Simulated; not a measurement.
# LiSe− (singlet): density functionals in aug-cc-pVTZ

Aim: run LiSe− (singlet) with a set of functionals in one basis and compare levels, spin and time.

The runs use an electronic-structure code, Gaussian basis; aug-cc-pVTZ, all electrons in the functionals, frozen cores in the correlation of double hybrids and RPA.

To be run: PBE, r2SCAN, PBE0, B3LYP, CAM-B3LYP, wB97X-V, wB97M-V, B2PLYP, RKS PBE0, RPA-PBE.

2 further runs of the same task are left out: 1 for a known fault of the program, 1 that didn't finish. Runs told in other sessions of the task aren't counted.

## Step 1: The geometry

The geometry is a PBE0/def2-TZVPD stationary point (not a proven minimum). No spin-orbit coupling is included. The filled d shell of Se may be among the frozen orbitals whatever the setting's name suggests.

2 atoms, charge -1, spin multiplicity 1.

Atoms are counted from 1 here; the program's logs count them from 0.

Bond lengths: Se1–Li2 2.180 Å.

No dispersion term is added; wB97X-V, wB97M-V hold VV10 nonlocal correlation. B3LYP takes the VWN-RPA correlation.

## Step 2: PBE (unrestricted)

Contents of in.yaml:

```yaml
crystal:
  periodic: [false, false, false]
  atoms:
    - {symbol: Se, position_ang: [0.000000, 0.000000, 0.000000]}
    - {symbol: Li, position_ang: [0.000000, 0.000000, 2.179600]}
basis:
  gaussian: {orbitals: aug-cc-pVTZ}
total_charge: -1
magnetization: {spin_polarized: true, initial_magnetization: 0}
hamiltonian: {xc: {name: PBE}}
output: {orbitals: {seedname: orbitals}}
```

On the command line:

```sh
$ dft run in.yaml --threads 1 --pin off --events-out ev --progress --plain --max-ram 2393MiB
```

Output:

```text
Functional definition: PBE
  name "PBE"
  cite "Perdew, Burke & Ernzerhof, Phys. Rev. Lett. 77, 3865 (1996) doi:10.1103/PhysRevLett.77.3865"
  parent pbe
  parameter kappa = 0.804
  parameter beta = 0.06672455060314922
  exchange = pbe_x(kappa = kappa, mu = beta*pi^2/3)
  correlation = pbe_c(beta = beta)
589 factors; their error is unknown
mean field evaluation 1: about -65545.0935 eV, gradient 2.1e1 eV
mean field evaluation 2: about -65539.9535 eV, gradient 3.6e1 eV
mean field evaluation 4: about -65546.4509 eV, gradient 4.2e0 eV
mean field evaluation 8: about -65546.6294 eV, gradient 1.4e-1 eV
mean field evaluation 16: about -65544.1589 eV, gradient 1.1e1 eV
mean field evaluation 32: about -65546.6289 eV, gradient 9.1e-2 eV
mean field evaluation 64: about -65546.5817 eV, gradient 6.1e-1 eV
mean field evaluation 96: about -65542.7203 eV, gradient 1.1e1 eV
mean field evaluation 128: about -65540.0761 eV, gradient 9.8e0 eV
mean field -65546.62946606 eV, -2408.7942037766 hartree, gradient 1.1e-5 eV, S^2 0.000000; 13 other end points of the search recorded, 0 dependent functions left out
reference -65546.62951214 eV, -2408.7942054700 hartree; 19, 19 occupied and 86, 86 virtual orbitals, 589 factors
Total energy: -65546.62951214 eV, -2408.7942054700 hartree
```

It took 25 s on 1 thread of Intel Xeon at 2.80GHz, shared host.

From the report: ⟨S²⟩ of the determinant 0.000 (pure singlet: 0.00).

## Step 3: r2SCAN (unrestricted)

Edit in.yaml of step 2 so:

```diff
@@ -9,3 +9,3 @@
 magnetization: {spin_polarized: true, initial_magnetization: 0}
-hamiltonian: {xc: {name: PBE}}
-output: {orbitals: {seedname: orbitals}}
+hamiltonian: {xc: {name: r2SCAN}}
+output: {forces: true}
```

Launched as before.

Output, shortened:

```text
Functional definition: r2SCAN
  name "r2SCAN"
  cite "Furness, Kaplan, Ning, Perdew & Sun, J. Phys. Chem. Lett. 11, 8208 (2020) doi:10.1021/acs.jpclett.0c02405"
  cite "Furness, Kaplan, Ning, Perdew & Sun, J. Phys. Chem. Lett. 11, 9248 (2020) doi:10.1021/acs.jpclett.0c03077"
  parent r2scan
[...]
589 factors; their error is unknown
[...]
mean field -65556.59411376 eV, -2409.1603978252 hartree, gradient 7.7e-6 eV, S^2 0.000000; 12 other end points of the search recorded, 0 dependent functions left out
[...]
reference -65556.59424754 eV, -2409.1604027415 hartree; 19, 19 occupied and 86, 86 virtual orbitals, 589 factors
Total energy: -65556.59424754 eV, -2409.1604027415 hartree
Atom 0 at     0.000000     0.000000     0.000000 Å, force     0.000000    -0.000000    -0.090641 eV/Å
Atom 1 at     0.000000     0.000000     2.179600 Å, force    -0.000000     0.000000     0.090641 eV/Å
Dipole moment:    -0.000000     0.000000     0.820068 e Å
```

It took 56 s on 1 thread of Intel Xeon at 2.80GHz, shared host; peak memory 0.27 GiB.

From the report: ⟨S²⟩ of the determinant 0.000 (pure singlet: 0.00).

## Step 4: PBE0 (unrestricted)

Edit in.yaml of step 3 so:

```diff
@@ -9,3 +9,3 @@
 magnetization: {spin_polarized: true, initial_magnetization: 0}
-hamiltonian: {xc: {name: r2SCAN}}
-output: {forces: true}
+hamiltonian: {xc: {name: PBE0}}
+output: {forces: true, orbitals: {seedname: orbitals}}
```

Same command.

Output, shortened:

```text
Functional definition: PBE0
  name "PBE0"
  cite "Adamo & Barone, J. Chem. Phys. 110, 6158 (1999) doi:10.1063/1.478522"
  cite "Perdew, Burke & Ernzerhof, Phys. Rev. Lett. 77, 3865 (1996) doi:10.1103/PhysRevLett.77.3865"
  parent pbe
[...]
628 factors; their error is unknown
[...]
mean field -65548.74274422 eV, -2408.8718653166 hartree, gradient 1.4e-5 eV, S^2 0.000000; 7 other end points of the search recorded, 0 dependent functions left out
[...]
reference -65548.74278260 eV, -2408.8718667271 hartree; 19, 19 occupied and 86, 86 virtual orbitals, 628 factors
Total energy: -65548.74278260 eV, -2408.8718667271 hartree
Atom 0 at     0.000000     0.000000     0.000000 Å, force     0.000000    -0.000000     0.008224 eV/Å
Atom 1 at     0.000000     0.000000     2.179600 Å, force    -0.000000     0.000000    -0.008224 eV/Å
Dipole moment:    -0.000000    -0.000000     0.886320 e Å
```

It took 17 s on 1 thread of Intel Xeon at 2.80GHz, shared host; peak memory 0.25 GiB.

From the report: ⟨S²⟩ of the determinant 0.000 (pure singlet: 0.00).

## Step 5: B3LYP (unrestricted)

Edit in.yaml of step 4 so:

```diff
@@ -9,3 +9,2 @@
 magnetization: {spin_polarized: true, initial_magnetization: 0}
-hamiltonian: {xc: {name: PBE0}}
-output: {forces: true, orbitals: {seedname: orbitals}}
+hamiltonian: {xc: {name: B3LYP}}
```

Same command.

Output, shortened:

```text
Functional definition: B3LYP
  name "B3LYP"
  cite "Stephens, Devlin, Chabalowski & Frisch, J. Phys. Chem. 98, 11623 (1994) doi:10.1021/j100096a001"
  cite "Becke, Phys. Rev. A 38, 3098 (1988) doi:10.1103/PhysRevA.38.3098"
  cite "Lee, Yang & Parr, Phys. Rev. B 37, 785 (1988) doi:10.1103/PhysRevB.37.785"
  cite "Vosko, Wilk & Nusair, Can. J. Phys. 58, 1200 (1980) doi:10.1139/p80-159"
[...]
628 factors; their error is unknown
[...]
mean field -65558.34717227 eV, -2409.2248215373 hartree, gradient 8.6e-6 eV, S^2 0.000000; 11 other end points of the search recorded, 0 dependent functions left out
reference -65558.34735743 eV, -2409.2248283419 hartree; 19, 19 occupied and 86, 86 virtual orbitals, 628 factors
Total energy: -65558.34735743 eV, -2409.2248283419 hartree
```

Wall time 33 s (1 thread of Intel Xeon at 2.80GHz, shared host); peak memory 0.28 GiB.

From the report: ⟨S²⟩ of the determinant 0.000 (pure singlet: 0.00).

## Step 6: CAM-B3LYP (unrestricted)

Edit in.yaml of step 5 so:

```diff
@@ -9,2 +9,2 @@
 magnetization: {spin_polarized: true, initial_magnetization: 0}
-hamiltonian: {xc: {name: B3LYP}}
+hamiltonian: {xc: {name: CAM-B3LYP}}
```

The command is unchanged.

Output, shortened:

```text
Functional definition: CAM-B3LYP
  name "CAM-B3LYP"
  cite "Yanai, Tew & Handy, Chem. Phys. Lett. 393, 51 (2004) doi:10.1016/j.cplett.2004.06.011"
  cite "Iikura, Tsuneda, Yanai & Hirao, J. Chem. Phys. 115, 3540 (2001) doi:10.1063/1.1383587"
  cite "Becke, Phys. Rev. A 38, 3098 (1988) doi:10.1103/PhysRevA.38.3098"
  cite "Lee, Yang & Parr, Phys. Rev. B 37, 785 (1988) doi:10.1103/PhysRevB.37.785"
  cite "Vosko, Wilk & Nusair, Can. J. Phys. 58, 1200 (1980) doi:10.1139/p80-159"
[...]
  # Exact exchange under (alpha + beta erf(omega r))/r, Becke's under what is left of 1/r.
[...]
628 factors; their error is unknown
225 factors; integrals over basis functions are off by at most 1.4e-4 eV
[...]
mean field -65560.09495567 eV, -2409.2890513923 hartree, gradient 5.5e-6 eV, S^2 0.000000; 3 other end points of the search recorded, 0 dependent functions left out
reference -65560.09504732 eV, -2409.2890547604 hartree; 19, 19 occupied and 86, 86 virtual orbitals, 628 factors
Total energy: -65560.09504732 eV, -2409.2890547604 hartree
```

It took 11 s on 1 thread of Intel Xeon at 2.80GHz, shared host.

From the report: ⟨S²⟩ of the determinant 0.000 (pure singlet: 0.00).

## Step 7: wB97X-V (unrestricted)

Edit in.yaml of step 6 so:

```diff
@@ -9,2 +9,2 @@
 magnetization: {spin_polarized: true, initial_magnetization: 0}
-hamiltonian: {xc: {name: CAM-B3LYP}}
+hamiltonian: {xc: {name: wB97X-V}}
```

Launched as before.

Output, shortened:

```text
Functional definition: wB97X-V
  name "wB97X-V"
  cite "Mardirossian & Head-Gordon, Phys. Chem. Chem. Phys. 16, 9904 (2014) doi:10.1039/C3CP54374A"
  cite "Becke, J. Chem. Phys. 107, 8554 (1997) doi:10.1063/1.475007"
  cite "Vydrov & Van Voorhis, J. Chem. Phys. 133, 244103 (2010) doi:10.1063/1.3521275"
[...]
      + integral(e_c_pw_opposite_spin*poly(b97_u_opposite, cos0, cos1)) + vv10(b, c)
614 factors; their error is unknown
192 factors; integrals over basis functions are off by at most 1.2e-4 eV
[...]
mean field -65550.68115156 eV, -2408.9431004723 hartree, gradient 7.1e-5 eV, S^2 0.000000; 2 other end points of the search recorded, 0 dependent functions left out
reference -65550.68114946 eV, -2408.9431003951 hartree; 19, 19 occupied and 86, 86 virtual orbitals, 614 factors
Total energy: -65550.68114946 eV, -2408.9431003951 hartree
```

Wall time 20 s (1 thread of Intel Xeon at 2.80GHz, shared host); peak memory 0.32 GiB.

From the report: ⟨S²⟩ of the determinant 0.000 (pure singlet: 0.00).

## Step 8: wB97M-V (unrestricted)

Edit in.yaml of step 7 so:

```diff
@@ -9,2 +9,3 @@
 magnetization: {spin_polarized: true, initial_magnetization: 0}
-hamiltonian: {xc: {name: wB97X-V}}
+hamiltonian: {xc: {name: wB97M-V}}
+output: {forces: true, orbitals: {seedname: orbitals}}
```

The command is unchanged.

Output, shortened:

```text
Functional definition: wB97M-V
  name "wB97M-V"
  cite "Mardirossian & Head-Gordon, J. Chem. Phys. 144, 214110 (2016) doi:10.1063/1.4952647"
  cite "Becke, J. Chem. Phys. 107, 8554 (1997) doi:10.1063/1.475007"
  cite "Vydrov & Van Voorhis, J. Chem. Phys. 133, 244103 (2010) doi:10.1063/1.3521275"
  # Of w^i u^j: cxij and so on, Table III.
[...]
  gx(w, u) = 1 - cx + cx01*u + cx10*w
  gss(w, u) = css00 + css04*u^4 + css10*w + css20*w^2 + css43*w^4*u^3
  gos(w, u) = cos00 + cos10*w + (cos20 + cos21*u)*w^2 + (cos60 + cos61*u)*w^6
[...]
      + integral(e_c_pw_mod_opposite_spin*gos(b97_w_opposite, b97_u_opposite)) + vv10(b, c)
614 factors; their error is unknown
192 factors; integrals over basis functions are off by at most 1.2e-4 eV
[...]
mean field -65553.11862694 eV, -2409.0326760402 hartree, gradient 3.8e-5 eV, S^2 0.000000; 2 other end points of the search recorded, 0 dependent functions left out
[...]
reference -65553.11867211 eV, -2409.0326777004 hartree; 19, 19 occupied and 86, 86 virtual orbitals, 614 factors
Total energy: -65553.11867211 eV, -2409.0326777004 hartree
Atom 0 at     0.000000     0.000000     0.000000 Å, force     0.000000     0.000000     0.040267 eV/Å
Atom 1 at     0.000000     0.000000     2.179600 Å, force    -0.000000    -0.000000    -0.040267 eV/Å
Dipole moment:    -0.000000    -0.000000     0.991966 e Å
```

It took 25 s on 1 thread of Intel Xeon at 2.80GHz, shared host; peak memory 0.35 GiB.

From the report: ⟨S²⟩ of the determinant 0.000 (pure singlet: 0.00).

## Step 9: B2PLYP (unrestricted)

Edit in.yaml of step 8 so:

```diff
@@ -9,3 +9,3 @@
 magnetization: {spin_polarized: true, initial_magnetization: 0}
-hamiltonian: {xc: {name: wB97M-V}}
-output: {forces: true, orbitals: {seedname: orbitals}}
+hamiltonian: {xc: {name: B2PLYP}}
+correlation: {electrons: outside_noble_gas}
```

Same command.

Output, shortened:

```text
Functional definition: B2PLYP
  name "B2PLYP"
  cite "Grimme, J. Chem. Phys. 124, 034108 (2006) doi:10.1063/1.2148954"
  cite "Becke, Phys. Rev. A 38, 3098 (1988) doi:10.1103/PhysRevA.38.3098"
  cite "Lee, Yang & Parr, Phys. Rev. B 37, 785 (1988) doi:10.1103/PhysRevB.37.785"
[...]
593 factors; integrals over basis functions are off by at most 5.4e-4 eV
[...]
mean field -65543.76169251 eV, -2408.6888150425 hartree, gradient 4.5e-6 eV, S^2 0.000000; 6 other end points of the search recorded, 0 dependent functions left out
15 core orbitals not correlated: weight in the atoms' cores, before any rotation towards them, 1.000 or more for the frozen orbitals, at most 0.000 for the correlated occupied ones
reference -65543.76181019 eV, -2408.6888193672 hartree; 4, 4 occupied and 86, 86 virtual orbitals, 593 factors
second order -6.20180541 eV of doubles, -0.00000000 eV of singles
Total energy: -65545.43629765 eV, -2408.7503556464 hartree
```

Wall time 15 s (1 thread of Intel Xeon at 2.80GHz, shared host).

From the report: ⟨S²⟩ of the determinant 0.000 (pure singlet: 0.00).

## Step 10: PBE0 (restricted)

Edit in.yaml of step 9 so:

```diff
@@ -8,4 +8,2 @@
 total_charge: -1
-magnetization: {spin_polarized: true, initial_magnetization: 0}
-hamiltonian: {xc: {name: B2PLYP}}
-correlation: {electrons: outside_noble_gas}
+hamiltonian: {xc: {name: PBE0}}
```

Launched as before.

Output:

```text
Functional definition: PBE0
  name "PBE0"
  cite "Adamo & Barone, J. Chem. Phys. 110, 6158 (1999) doi:10.1063/1.478522"
  cite "Perdew, Burke & Ernzerhof, Phys. Rev. Lett. 77, 3865 (1996) doi:10.1103/PhysRevLett.77.3865"
  parent pbe
  parameter a = 0.25
  parameter kappa = 0.804
  parameter beta = 0.06672455060314922
  exchange = (1 - a)*pbe_x(kappa = kappa, mu = beta*pi^2/3) + a*exact_x
  correlation = pbe_c(beta = beta)
628 factors; their error is unknown
mean field evaluation 1: about -65548.1787 eV, gradient 1.7e1 eV
mean field evaluation 2: about -65547.9951 eV, gradient 1.7e1 eV
mean field evaluation 4: about -65548.4688 eV, gradient 1.6e-1 eV
mean field evaluation 8: about -65548.7426 eV, gradient 3.4e-1 eV
mean field evaluation 16: about -65537.0806 eV, gradient 2.8e1 eV
mean field evaluation 32: about -65545.7093 eV, gradient 2.3e1 eV
mean field -65548.74274423 eV, -2408.8718653167 hartree, gradient 2.4e-5 eV, S^2 0.000000; 3 other end points of the search recorded, 0 dependent functions left out
reference -65548.74278261 eV, -2408.8718667272 hartree; 19, 19 occupied and 86, 86 virtual orbitals, 628 factors
Total energy: -65548.74278261 eV, -2408.8718667272 hartree
```

It took 6.5 s on 1 thread of Intel Xeon at 2.80GHz, shared host.

## Step 11: RPA-PBE

Edit in.yaml of step 10 so:

```diff
@@ -8,2 +8,4 @@
 total_charge: -1
-hamiltonian: {xc: {name: PBE0}}
+magnetization: {spin_polarized: true, initial_magnetization: 0}
+hamiltonian: {xc: {name: PBE}}
+correlation: {method: rpa, electrons: outside_noble_gas}
```

Same command.

Output, shortened:

```text
Functional definition: PBE
  name "PBE"
  cite "Perdew, Burke & Ernzerhof, Phys. Rev. Lett. 77, 3865 (1996) doi:10.1103/PhysRevLett.77.3865"
  parent pbe
[...]
593 factors; integrals over basis functions are off by at most 5.4e-4 eV
[...]
mean field -65546.62945589 eV, -2408.7942034029 hartree, gradient 4.0e-6 eV, S^2 0.000000; 12 other end points of the search recorded, 0 dependent functions left out
15 core orbitals not correlated: weight in the atoms' cores, before any rotation towards them, 1.000 or more for the frozen orbitals, at most 0.000 for the correlated occupied ones
reference -65507.56735152 eV, -2407.3586975443 hartree; 4, 4 occupied and 86, 86 virtual orbitals, 593 factors
Total energy: -65515.98546300 eV, -2407.6680574353 hartree
```

It took 39 s on 1 thread of Intel Xeon at 2.80GHz, shared host.

From the report: ⟨S²⟩ of the determinant 0.000 (pure singlet: 0.00).

## Step 12: Side by side

```csv
functional,energy (eV),⟨S²⟩,time
PBE,-65546.6295,0.000,25 s
r2SCAN,-65556.5942,0.000,56 s
PBE0,-65548.7428,0.000,17 s
B3LYP,-65558.3474,0.000,33 s
CAM-B3LYP,-65560.0950,0.000,11 s
wB97X-V,-65550.6811,0.000,20 s
wB97M-V,-65553.1187,0.000,25 s
B2PLYP,-65545.4363,0.000,15 s
RKS PBE0,-65548.7428,0.000,6.5 s
RPA-PBE,-65515.9855,0.000,39 s
```

Orbital levels of the runs that wrote orbitals: PBE HOMO 0.85, LUMO 1.35 eV; PBE0 HOMO 0.17, LUMO 1.65 eV; wB97M-V HOMO -1.69, LUMO 1.83 eV.

## Step 13: Summary of results

```
                quantity                        value
spread of total energies                      44.1 eV
       quickest, slowest  RKS PBE0 6.5 s, r2SCAN 56 s
```

**Reading.** Total energies of different functionals can't be ranked; only differences within one functional count.

The anion's highest level is positive in at least one run, so there the basis alone may hold the extra electron.
